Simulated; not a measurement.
**Excited configurations of C⁺**

How tightly is the outer electron of C⁺ held in higher orbitals? Ground state, ion and excited configurations are run in turn.

Method: non-relativistic Kohn-Sham, PBE, spin-polarised, spherical densities, point nucleus; open shells are filled with parallel spins first. Code: a radial shooting solver on a logarithmic mesh, Libxc functionals.

## Step 1: The system

```
element       : carbon (Z = 6)
charge        : +1
electrons     : 5
configuration : [He] 2s2 2p1
```

The outer shells:

C⁺
```
[He] core
2s [↑↓]
2p [↑ ][  ][  ]
```

## Step 2: Ground configuration: [He] 2s2 2p1

Input:

```text
Z 6
configuration [He] 2s2 2p1
relativity non-relativistic
functional pbe,pbe
spin polarised
nucleus point
```

## Step 3: The ion: [He] 2s2

Input:

```text
Z 6
configuration [He] 2s2
relativity non-relativistic
functional pbe,pbe
spin polarised
nucleus point
```

## Step 4: Outer electron in 4s: [He] 2s2 4s1

Input:

```text
Z 6
configuration [He] 2s2 4s1
relativity non-relativistic
functional pbe,pbe
spin polarised
nucleus point
```

## Step 5: Outer electron in 4d: [He] 2s2 4d1

Input:

```text
Z 6
configuration [He] 2s2 4d1
relativity non-relativistic
functional pbe,pbe
spin polarised
nucleus point
```

## Step 6: Outer electron in 5f: [He] 2s2 5f1

Input:

```text
Z 6
configuration [He] 2s2 5f1
relativity non-relativistic
functional pbe,pbe
spin polarised
nucleus point
```

## Step 7: Outer electron in 6d: [He] 2s2 6d1

Input:

```text
Z 6
configuration [He] 2s2 6d1
relativity non-relativistic
functional pbe,pbe
spin polarised
nucleus point
```

## Step 8: Outer electron in 6f: [He] 2s2 6f1

Input:

```text
Z 6
configuration [He] 2s2 6f1
relativity non-relativistic
functional pbe,pbe
spin polarised
nucleus point
```

## Step 9: Outer electron in 7s: [He] 2s2 7s1

Input:

```text
Z 6
configuration [He] 2s2 7s1
relativity non-relativistic
functional pbe,pbe
spin polarised
nucleus point
```

## Step 10: Outer electron in 7p: [He] 2s2 7p1

Input:

```text
Z 6
configuration [He] 2s2 7p1
relativity non-relativistic
functional pbe,pbe
spin polarised
nucleus point
```

## Step 11: Outer electron in 7f: [He] 2s2 7f1

Input:

```text
Z 6
configuration [He] 2s2 7f1
relativity non-relativistic
functional pbe,pbe
spin polarised
nucleus point
```

Q: Predict the outcome of this session. Wanted: for each run, outer orbital; excitation; binding; n*; quantum defect; <r>.

**Answer**, as computed:

```csv
outer orbital,excitation (eV),binding (eV),n*,quantum defect,<r> (bohr)
4s,19.320,5.267,3.215,0.785,8.127
4d,20.597,3.989,3.694,0.306,9.241
5f,22.190,2.396,4.765,0.235,14.88
6d,22.761,1.825,5.461,0.539,22.38
6f,22.877,1.709,5.643,0.357,22.42
7s,23.038,1.549,5.928,1.072,28.19
7p,23.140,1.447,6.133,0.867,29.79
7f,23.306,1.280,6.520,0.480,31.29
```

In words: Binding is E(ion) − E, and n* = 2/√(2·binding) in atomic units. The Δ-SCF energy to the ion that was run is 24.586 eV (NIST's first ionisation energy, to the ion's ground state: 24.383 eV, measured). Mean quantum defects: s 0.93, d 0.42, f 0.36, p 0.87. They fall with l, since high-l orbitals stay out of the core. Self-interaction in the functional shifts them, so they are the method's values and not measured ones. Open shells are spherical and high-spin; term and fine-structure splittings are not resolved.

**Sources of the measured values.**

NIST reports: ionisation energy of C⁺ 24.3831 eV.

Cost: 10 timed runs behind this needed 0.05 to 0.14 s of wall time each (median 0.12 s), on one thread (processor not recorded).
